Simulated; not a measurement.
**LuSe: response to strain**

Aim: deform LuSe (equal xx and yy strain of +1 %) and compute stress, forces and field gradients with LAPW, PAW and all-electron datasets made for the crystal.

Method: DFT PBEsol, scalar-relativistic.

## 1. The structure to begin with

It takes space group Fm-3m (No. 225, cubic). Conventional cell: a = 5.576 Å, b = 5.576 Å, c = 5.576 Å, α = 90.00°, β = 90.00°, γ = 90.00°. Around Lu (site symmetry m-3m) lie 6 Se at 2.79 Å. Se (site symmetry m-3m) is surrounded by 6 Lu at 2.79 Å.

As a file:

```cif
data_structure
_symmetry_space_group_name_H-M 'P 1'
_symmetry_Int_Tables_number 1
_cell_length_a 3.9428
_cell_length_b 3.9428
_cell_length_c 3.9428
_cell_angle_alpha 60.000
_cell_angle_beta 60.000
_cell_angle_gamma 60.000
_cell_volume 43.34
loop_
_atom_site_label
_atom_site_type_symbol
_atom_site_fract_x
_atom_site_fract_y
_atom_site_fract_z
_atom_site_occupancy
Lu1 Lu 0.00000 0.00000 0.00000 1
Se1 Se 0.50000 0.50000 0.50000 1
```

Atoms are numbered in the order of the input: Lu1, Se2.

## 2. The deformed structure

Space group Fm-3m before, I4/mmm after.

## 3. Full-potential LAPW

input.yaml

```yaml
crystal:
  lattice:
    - [0.0, 2.81588, 2.788]
    - [2.81588, 0.0, 2.788]
    - [2.81588, 2.81588, 0.0]
  atoms:
    - { symbol: Lu, position: [0.0, 0.0, 0.0] }
    - { symbol: Se, position: [0.5, 0.5, 0.5] }
kpoints:
  mp_grid: { grid: [9, 9, 9] }
  band_path:
    path:
      - [0.0, 0.0, 0.0]
      - [0.0, 0.5, 0.5]
      - [0.25, 0.75, 0.5]
      - [0.0, 0.5, 0.0]
      - [0.0, 0.0, 0.0]
      - [0.5, 0.5, 0.0]
      - [0.3775125, 0.6224875, 0.0]
      - [-0.3775125, 0.3775125, 0.0]
      - [0.0, 0.0, 0.0]
    npoints: 5
scf:
  occupations: { method: fermi_dirac, width: 0.02 }
hamiltonian:
  xc: pbesol
  pseudopotentials: { kind: all_electron, lapw: { basis_error: 0.001 } }
output:
  forces: true
  stress: true
  eigenvalues: true
```

The run is started by

```sh
dft run input.yaml --threads 1 --pin off --max-ram 3072MiB --backend cpu --events-out ev --progress --plain --runs-dir out
```

The log of the run, cut to the lines that bear on the results:

```text
LAPW: plane waves up to 8.120 Å⁻¹, error target 1.0e-3 eV per atom; small_component_spin mean_spin; Se in spheres of 1.303 Å, 24 of its electrons in bands, Dirac shells []; Lu in spheres of 1.485 Å, 41 of its electrons in bands, Dirac shells []
[...]
Pseudopotentials: kind: all_electron
Pseudopotential: Lu, LAPW, valence charge 41, Koelling and Harmon's equation, gaussian nucleus
Pseudopotential: Se, LAPW, valence charge 24, Koelling and Harmon's equation, gaussian nucleus
Functional definition: PBEsol
[...]
Crystal: 2 atoms, lattice volume = 44.213 Å³
Basis set: ecut = 251.21870505880915 eV, 411 PW (Γ), exchange–correlation at level 2
Bands: 39, of which v1, the nominal top of the filled ones, is band 33 counted from 1 (32 counted from 0)
Symmetry: 16 space group operations
Space group: I4/mmm (ITA 139), of the structure as read, at distance tolerance 3.5e-5 Å
k-points: 75 of 729
[...]
SCF iter   1: F=—  HF=-462206.316843 eV  |F-HF|=—  |Δ(HF+E_count)|=         —  Δρ=2.00e-2  dr2=3.58e-1  ethr=5.51e-4  ⟨swp⟩=2.3  Hψ=17759  notcnv=0
[...]
the basis was enlarged: its passes take 102.0 KiB over the memory plan, 1 of 1 planned eigensolver slots
[...]
SCF iter   8: F=-462206.178909 eV  HF=-462206.178909 eV  |F-HF|=2.85e-9  |Δ(HF+E_count)|=   2.20e-7  Δρ=3.51e-6  dr2=3.45e-9  ethr=3.73e-10  ⟨swp⟩=3.0  Hψ=9020  notcnv=0
[...]
NSCF: frozen V_eff on 41 k-points
SCF converged after 8 iterations
Free energy (F): -462206.178909 eV
[...]
E sigma→0 (E₀):  -462206.177770 eV
Entropy (-TS):   -0.002279 eV (-1.139 meV/atom)
Fermi energy:    16.931446 eV
[...]
--- Forces (eV/Å), atoms counted from 1 ---
  atom   1  Lu     0.00000000     0.00000000    -0.00000000
  atom   2  Se    -0.00000000     0.00000000    -0.00000000
[...]
--- Stress (GPa, compression-positive) ---
       -3.344202       0.000000       0.000000
        0.000000      -3.344202      -0.000000
        0.000000      -0.000000      -1.717733
  P = ⅓ Tr σ = -2.8020 GPa (-28.020 kbar)
--- Band table (eV; the first three rows and the last of 75) ---
[...]
```

Run time: 21 s. Hardware: 1 thread of Intel Xeon 6975P-C (Granite Rapids), shared host; peak memory 0.49 GiB.

Read from it: pressure -2.80 GPa; no gap.

## 4. PAW on the default files

input.yaml

```yaml
crystal:
  lattice:
    - [0.0, 2.81588, 2.788]
    - [2.81588, 0.0, 2.788]
    - [2.81588, 2.81588, 0.0]
  atoms:
    - { symbol: Lu, position: [0.0, 0.0, 0.0] }
    - { symbol: Se, position: [0.5, 0.5, 0.5] }
kpoints:
  mp_grid: { grid: [9, 9, 9] }
scf:
  occupations: { method: fermi_dirac, width: 0.02 }
hamiltonian:
  xc: pbesol
  pseudopotentials: { kind: paw }
output:
  forces: true
  stress: true
  eigenvalues: true
  efg: { contact_densities: true }
```

The run is started by

```sh
dft run input.yaml --threads 1 --pin off --max-ram 3072MiB --backend cpu --events-out ev --progress --plain --runs-dir out
```

The log of the run, cut to the lines that bear on the results:

```text
Lu: output.efg is read without spin–orbit coupling, which moves field gradients at and beside such atoms by some per cent and up to a factor of two; PAW files take it under magnetization.noncollinear and magnetization.spin_orbit
[...]
Pseudopotentials: kind: paw
Pseudopotential: Lu, paw, valence charge 25, recommended cutoff 420 eV (normal)
Pseudopotential: Se, paw, valence charge 16, recommended cutoff 420 eV (normal)
Functional definition: PBEsol
[...]
Crystal: 2 atoms, lattice volume = 44.213 Å³
Basis set: ecut = 420 eV, 877 PW (Γ), exchange–correlation on 54×54×54 points (8 copies of the dense FFT grid, shifted against one another)
Bands: 25, of which v1, the nominal top of the filled ones, is band 21 counted from 1 (20 counted from 0)
Symmetry: 16 space group operations
Space group: I4/mmm (ITA 139), of the structure as read, at distance tolerance 3.5e-5 Å
k-points: 75 of 729
[...]
Free energy (F): -20038.921447 eV
[...]
E sigma→0 (E₀):  -20038.920308 eV
Entropy (-TS):   -0.002279 eV (-1.140 meV/atom)
Fermi energy:    15.763284 eV
[...]
--- Forces (eV/Å), atoms counted from 1 ---
  atom   1  Lu     0.00000000    -0.00000000    -0.00000000
  atom   2  Se     0.00000000     0.00000000     0.00000000
[...]
--- Stress (GPa, compression-positive) ---
       -3.358983       0.000000       0.000000
        0.000000      -3.358983       0.000000
        0.000000       0.000000      -1.732365
  P = ⅓ Tr σ = -2.8168 GPa (-28.168 kbar)
--- PAW observables at the nuclei: V_zz in 10²¹ V/m², potentials from the cell's mean, atoms counted from 1 ---
  atom   1  Lu V_zz =    -2.156872   η = 0.0000   by run symmetry: allowed
            electrostatic potential = -13869.936913 V   contact ρ = 6955965.790370 e/Å³
  atom   2  Se V_zz =    -1.014404   η = 0.0000   by run symmetry: allowed
            electrostatic potential = -4715.890860 V   contact ρ = 262383.956323 e/Å³
--- Band table (eV; the first three rows and the last of 75) ---
[... band rows left out ...]
[...]
```

Run time: 4.7 s. Hardware: 1 thread of Intel Xeon 6975P-C (Granite Rapids), shared host; peak memory 0.49 GiB.

Read from it: pressure -2.82 GPa; no gap; Vzz Lu1 -2.16 (η = 0.00), Se2 -1.01 (η = 0.00) (10²¹ V/m²).

## 5. All-electron PAW on datasets made for the crystal

Edit input.yaml of step 4 so:

```diff
@@ -14,3 +14,3 @@
   xc: pbesol
-  pseudopotentials: { kind: paw }
+  pseudopotentials: { kind: all_electron, datasets: crystal }
 output:
```

The run is started by

```sh
dft run input.yaml --threads 1 --pin off --max-ram 3072MiB --backend cpu --events-out ev --progress --plain --runs-dir out
```

The log of the run, cut to the lines that bear on the results:

```text
[...]
band count auto-derived: 27 (N_el = 41.0; filled up to band 21; 25 by the electrons, moments and atoms)
Lu: output.efg is read without spin–orbit coupling, which moves field gradients at and beside such atoms by some per cent and up to a factor of two; PAW files take it under magnetization.noncollinear and magnetization.spin_orbit
[...]
Pseudopotentials: kind: all_electron
Pseudopotential: Lu, paw, valence charge 25, recommended cutoff 340 eV (normal), Koelling and Harmon's equation, gaussian nucleus
Pseudopotential: Se, paw, valence charge 16, recommended cutoff 340 eV (normal), Koelling and Harmon's equation, gaussian nucleus
Functional definition: PBEsol
[...]
Crystal: 2 atoms, lattice volume = 44.213 Å³
Basis set: ecut = 340 eV, 609 PW (Γ), exchange–correlation on 48×48×48 points (8 copies of the dense FFT grid, shifted against one another)
[...]
Fermi energy:    16.931416 eV
[...]
  The terms above E_closure are by the made datasets' own strengths, without shells solved beside the bands.
--- Forces (eV/Å), atoms counted from 1 ---
  atom   1  Lu    -0.00000000    -0.00000000     0.00000000
  atom   2  Se     0.00000000     0.00000000     0.00000000
[...]
--- Stress (GPa, compression-positive) ---
       -3.347062       0.000000       0.000000
        0.000000      -3.347062       0.000000
        0.000000       0.000000      -1.720608
  P = ⅓ Tr σ = -2.8049 GPa (-28.049 kbar)
--- PAW observables at the nuclei: V_zz in 10²¹ V/m², potentials from the cell's mean, atoms counted from 1 ---
  atom   1  Lu V_zz =    -2.307559   η = 0.0000   by run symmetry: allowed
            electrostatic potential = -13867.272419 V   contact ρ = 6952844.997870 e/Å³
  atom   2  Se V_zz =    -1.038657   η = 0.0000   by run symmetry: allowed
            electrostatic potential = -4714.222500 V   contact ρ = 262451.934184 e/Å³
--- Band table (eV; the first three rows and the last of 75) ---
[... band rows left out ...]
[...]
```

Run time: 19 s. Hardware: 1 thread of Intel Xeon 6975P-C (Granite Rapids), shared host; peak memory 0.75 GiB.

Result: pressure -2.80 GPa; no gap; Vzz Lu1 -2.31 (η = 0.00), Se2 -1.04 (η = 0.00) (10²¹ V/m²).

## 6. Side by side

Stress (GPa, compression positive):

```csv
method,xx,yy,zz,yz,xz,xy
LAPW,-3.34,-3.34,-1.72,0.00,0.00,0.00
PAW,-3.36,-3.36,-1.73,0.00,0.00,0.00
crystal datasets,-3.35,-3.35,-1.72,0.00,0.00,0.00
```

```
          method  pressure (GPa)  Vzz Lu1 (10²¹ V/m²)  Vzz Se2 (10²¹ V/m²)  SCF cycles, all passes
            LAPW           -2.80                    –                    –                       8
             PAW           -2.82                -2.16                -1.01                       7
crystal datasets           -2.80                -2.31                -1.04                      14
```

## 7. Outcome

```
                                 quantity                                              value
                                 pressure  LAPW -2.80, PAW -2.82, crystal datasets -2.80 GPa
largest shear or deviatoric stress (LAPW)                                           1.08 GPa
```

What this shows: The largest part of the stress beyond the pressure is 1.08 GPa in size, in the zz component; the atoms are carried along and not relaxed. No run of the undeformed cell stands beside it, so the pressure holds what the given cell had before the change. Crystal datasets: stress within 0.01 GPa of LAPW. Spin-orbit coupling is left out, though the cell holds Lu; in elements this heavy it can shift bands and gaps by tenths of an eV.
